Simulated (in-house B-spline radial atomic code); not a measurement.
**Ra²⁺: highest level by several methods**

Aim: see how far minus the highest orbital energy of Ra²⁺ stands from its tabulated ionisation energy, method by method.

The numbers are computed with in-house B-spline radial atomic code version 1 (Dirac-Coulomb, several functionals; spherical all-electron atom at the radial basis limit), except any that are marked as measured or tabulated.

### Step 1. The system

| Property | Result |
| --- | --- |
| element | radium (Z = 88) |
| charge | +2 |
| electrons | 86 |
| configuration | [Xe] 4f14 5d10 6s2 6p6 |
| nucleus | Fermi, rms radius 5.721 fm |

The outer shells:

[Xe] 4f14 5d10 6s2 6p6
```
[Xe] core
4f [↑↓][↑↓][↑↓][↑↓][↑↓][↑↓][↑↓]
5d [↑↓][↑↓][↑↓][↑↓][↑↓]
6s [↑↓]
6p [↑↓][↑↓][↑↓]
```

### Step 2. relativistic LDA

Input settings:

```ini
Z = 88
electrons = 86.0
configuration = [Xe] 4f14 5d10 6s2 6p6
hamiltonian = dirac
method = lda_x_rel,vwn
spin_polarised = False
nucleus = fermi
rms_radius = 5.7211
mass_number = 226
atomic_mass = 226.025408186
speed_of_light = 137.035999084
```

Main fields of the result record, rounded:

```text
{
  "status": "converged",
  "scf [iteration, energy, orbital gradient]": [
    [1, -24964.9052312, 1.83],
    [2, -24967.6622835, 0.15],
    [3, -24968.0796077, 0.0587],
    [4, -24968.1151226, 0.0262],
    [5, -24968.1180777, 0.00423],
    [6, -24968.1186223, 0.00139],
    [7, -24968.1186677, 0.000121],
    [8, -24968.1186679, 4.57e-05],
    [9, -24968.118668, 3.21e-06],
    [10, -24968.118668, 5.4e-08]
  ],
  "energy [hartree]": {"total": -24968.118668, "kinetic": 29739.0924674, "nuclear": -63731.7335539, "coulomb": 9394.89585006, "xc": -370.373431525},
  "qed [hartree]": {"self_energy": 27.76314, "uehling": -6.470018, "wichmann_kroll": 0.3269939},
  "recoil [hartree]": 0.03521012,
  "orbitals [hartree, bohr; first row names the columns]": [
    ["name", "occ", "eps", "<r>", "<r^2>", "<1/r>", "r_max", "density_at_nucleus", "small_component", "self_energy", "hyperfine_A/g_I (MHz)"],
    ["1s1/2", 2.0, -3789.6208, 0.014642, 0.00029935, 112.78, 0.0088368, 1571300.0, 0.11388, 10.658, 350770000.0],
    ["2s1/2", 2.0, -696.90833, 0.06074, 0.0044381, 28.265, 0.052157, 256690.0, 0.026641, 1.7195, 53210000.0],
    ["2p1/2", 2.0, -671.90057, 0.04944, 0.0030829, 28.224, 0.037614, 24746.0, 0.026776, 0.21178, 17489000.0],
    ["2p3/2", 4.0, -560.59572, 0.05907, 0.0042508, 21.58, 0.046004, "-", 0.023061, 0.22592, 1365200.0],
    ["3s1/2", 2.0, -173.30894, 0.15785, 0.028662, 10.338, 0.14682, 60494.0, 0.0090877, 0.4081, 12396000.0],
    ["3p1/2", 2.0, -161.7906, 0.14854, 0.02583, 10.254, 0.13615, 6570.9, 0.0090502, 0.065127, 4151700.0],
    ["3p3/2", 4.0, -136.42376, 0.16596, 0.032007, 8.5002, 0.15293, "-", 0.0079558, 0.062415, 323130.0],
    ["3d3/2", 4.0, -117.63374, 0.14339, 0.024127, 8.4103, 0.11788, "-", 0.0078594, -0.00090652, 170950.0],
    ["3d5/2", 6.0, -112.33816, 0.1486, 0.025786, 8.0388, 0.12241, "-", 0.007577, 0.011255, 64771.0],
    ["4s1/2", 2.0, -42.8287, 0.34497, 0.1345, 4.4246, 0.32762, 16201.0, 0.0032382, 0.10872, 3310400.0],
    ["4p1/2", 2.0, -37.680728, 0.34397, 0.1348, 4.3188, 0.3238, 1750.6, 0.0031438, 0.016726, 1079300.0],
    ["4p3/2", 4.0, -31.209035, 0.37958, 0.16371, 3.7099, 0.35704, "-", 0.0027161, 0.015725, 82463.0],
    ["4d3/2", 4.0, -22.843332, 0.37846, 0.16523, 3.5288, 0.34547, "-", 0.0025163, 7.5261e-05, 39758.0],
    ["4d5/2", 6.0, -21.633755, 0.38943, 0.17471, 3.3978, 0.35528, "-", 0.0024101, 0.0028042, 14932.0],
    ["5s1/2", 2.0, -9.281407, 0.73395, 0.6027, 1.9257, 0.69124, 3922.5, 0.00098477, 0.026288, 800900.0],
    ["5p1/2", 2.0, -7.3548139, 0.76915, 0.66504, 1.8131, 0.71503, 394.53, 0.00089526, 0.0037377, 241840.0],
    ["5p3/2", 4.0, -5.9234009, 0.85064, 0.81313, 1.5891, 0.78787, "-", 0.00075413, 0.0034392, 18090.0],
    ["4f5/2", 6.0, -10.629137, 0.38509, 0.17492, 3.1115, 0.30557, "-", 0.0020684, -0.00056549, 7185.3],
    ["4f7/2", 8.0, -10.326994, 0.39071, 0.17994, 3.0621, 0.30994, "-", 0.0020251, 0.0004539, 3818.8],
    ["5d3/2", 4.0, -3.1140755, 0.97947, 1.0933, 1.3527, 0.86856, "-", 0.00056842, 2.137e-05, 6812.4],
    ["5d5/2", 6.0, -2.9098001, 1.0106, 1.1642, 1.3043, 0.89406, "-", 0.00053733, 0.00048047, 2526.0],
    ["6s1/2", 2.0, -1.7311301, 1.6739, 3.1322, 0.78686, 1.5205, 722.55, 0.00021919, 0.0048411, 147510.0],
    ["6p1/2", 2.0, -1.2155846, 1.897, 4.0451, 0.68659, 1.6841, 60.628, 0.00016937, 0.00057324, 37129.0],
    ["6p3/2", 4.0, -1.0024376, 2.1329, 5.11, 0.60033, 1.8889, "-", 0.00013416, 0.00049698, 2616.6]
  ],
  "sum_r [bohr^k]": {"-1": 724.3261, "1": 47.47445, "2": 57.85369},
  "density_at_nucleus [bohr^-3]": 3885751.0
}
```

Wall time 1.6 s (1 thread, shared host).

### Step 3. PBEsol, a GGA

Changes to the settings of step 2:

```diff
@@ -4,3 +4,3 @@
 hamiltonian = dirac
-method = lda_x_rel,vwn
+method = pbesol
 spin_polarised = False
```

Main fields:

```text
{
  "status": "converged",
  "iterations": 10,
  "energy [hartree]": {"total": -25031.8089256, "kinetic": 29948.1906418, "nuclear": -63955.5020719, "coulomb": 9410.34196033, "xc": -434.839455784},
  "breit [hartree]": {"gaunt": 35.76351, "retardation": -3.785817, "frequency_dependence": -0.7950648},
  "qed [hartree]": {"self_energy": 28.05309, "uehling": -6.549403, "wichmann_kroll": 0.3305844},
  "recoil [hartree]": 0.03522899,
  "total_with_corrections [hartree]": -24978.7568012,
  "orbitals [hartree, bohr; first row names the columns]": [
    ["name", "occ", "eps", "<r>"],
    ["1s1/2", 2.0, -3817.4662, 0.014572],
    ["2s1/2", 2.0, -701.294, 0.060479],
    ["2p1/2", 2.0, -675.83109, 0.049218],
    ["2p3/2", 4.0, -562.88778, 0.058904],
    ["3s1/2", 2.0, -174.26258, 0.15728],
    ["3p1/2", 2.0, -162.5787, 0.14805],
    ["3p3/2", 4.0, -136.87292, 0.16557],
    ["3d3/2", 4.0, -117.85181, 0.14316],
    ["3d5/2", 6.0, -112.51849, 0.14839],
    ["4s1/2", 2.0, -43.068029, 0.34388],
    ["4p1/2", 2.0, -37.857846, 0.34301],
    ["4p3/2", 4.0, -31.310239, 0.3787],
    ["4d3/2", 4.0, -22.866834, 0.37795],
    ["4d5/2", 6.0, -21.650196, 0.38894],
    ["5s1/2", 2.0, -9.3130008, 0.73246],
    ["5p1/2", 2.0, -7.3704682, 0.76791],
    ["5p3/2", 4.0, -5.9304287, 0.84941],
    ["4f5/2", 6.0, -10.594262, 0.38505],
    ["4f7/2", 8.0, -10.291748, 0.39068],
    ["5d3/2", 4.0, -3.1041361, 0.97907],
    ["5d5/2", 6.0, -2.8997294, 1.0102],
    ["6s1/2", 2.0, -1.7278266, 1.6724],
    ["6p1/2", 2.0, -1.2103756, 1.895],
    ["6p3/2", 4.0, -0.99698497, 2.1287]
  ],
  "sum_r [bohr^k]": {"-1": 726.8705, "1": 47.41551, "2": 57.68836}
}
```

Run time: 1.7 s. Hardware: 1 thread, shared host.

### Step 4. PBE, a GGA

Changes to the settings of step 3:

```diff
@@ -4,3 +4,3 @@
 hamiltonian = dirac
-method = pbesol
+method = pbe,pbe
 spin_polarised = False
```

Main fields:

```text
{
  "status": "converged",
  "iterations": 10,
  "energy [hartree]": {"total": -25038.150094, "kinetic": 29959.1108815, "nuclear": -63966.9643767, "coulomb": 9410.94052181, "xc": -441.237120544},
  "breit [hartree]": {"gaunt": 35.77738, "retardation": -3.786645, "frequency_dependence": -0.7955299},
  "qed [hartree]": {"self_energy": 28.07374, "uehling": -6.555146, "wichmann_kroll": 0.3308209},
  "recoil [hartree]": 0.03524124,
  "total_with_corrections [hartree]": -24985.0702295,
  "orbitals [hartree, bohr; first row names the columns]": [
    ["name", "occ", "eps", "<r>"],
    ["1s1/2", 2.0, -3818.7131, 0.014568],
    ["2s1/2", 2.0, -701.50146, 0.060465],
    ["2p1/2", 2.0, -675.96607, 0.04921],
    ["2p3/2", 4.0, -562.96359, 0.058897],
    ["3s1/2", 2.0, -174.31978, 0.15723],
    ["3p1/2", 2.0, -162.61302, 0.14802],
    ["3p3/2", 4.0, -136.89139, 0.16554],
    ["3d3/2", 4.0, -117.85946, 0.14314],
    ["3d5/2", 6.0, -112.52469, 0.14837],
    ["4s1/2", 2.0, -43.097342, 0.34378],
    ["4p1/2", 2.0, -37.875823, 0.34295],
    ["4p3/2", 4.0, -31.328097, 0.37856],
    ["4d3/2", 4.0, -22.874035, 0.37786],
    ["4d5/2", 6.0, -21.657509, 0.38882],
    ["5s1/2", 2.0, -9.3131381, 0.73262],
    ["5p1/2", 2.0, -7.3688339, 0.76814],
    ["5p3/2", 4.0, -5.9329903, 0.8493],
    ["4f5/2", 6.0, -10.592643, 0.38502],
    ["4f7/2", 8.0, -10.29018, 0.39065],
    ["5d3/2", 4.0, -3.1041012, 0.97885],
    ["5d5/2", 6.0, -2.9001018, 1.0098],
    ["6s1/2", 2.0, -1.7248567, 1.6735],
    ["6p1/2", 2.0, -1.2078086, 1.8971],
    ["6p3/2", 4.0, -0.99577787, 2.1316]
  ],
  "sum_r [bohr^k]": {"-1": 727.0009, "1": 47.42755, "2": 57.76818}
}
```

Wall time 1.7 s (1 thread, shared host).

### Step 5. Results

| method | rung | total energy (hartree) | −ε highest (eV) | −ε less tabulated (eV) |
| --- | --- | --- | --- | --- |
| relativistic LDA | LDA | -24968.1187 | 27.278 (6p3/2) | -3.722 |
| PBEsol | GGA | -25031.8089 | 27.129 (6p3/2) | -3.871 |
| PBE | GGA | -25038.1501 | 27.096 (6p3/2) | -3.904 |

What this shows: Tables give 31 ± 1.6 eV (tabulated theoretical; NIST Atomic Spectra Database) for the ionisation energy. relativistic LDA misses by -3.722 eV, the least, and PBE by -3.904 eV (13 %), the most. Every semilocal functional puts the level too high: its potential dies off too fast far from the nucleus, because each electron partly repels itself. A difference of total energies usually does far better than −ε.

What each method cost (CPU seconds, one thread, shared host; runs marked * also made radial tables):

| method | CPU time | miss (eV) |
| --- | --- | --- |
| relativistic LDA | 1.6 s | -3.722 |
| PBE | 1.7 s | -3.904 |
| PBEsol | 1.7 s | -3.871 |
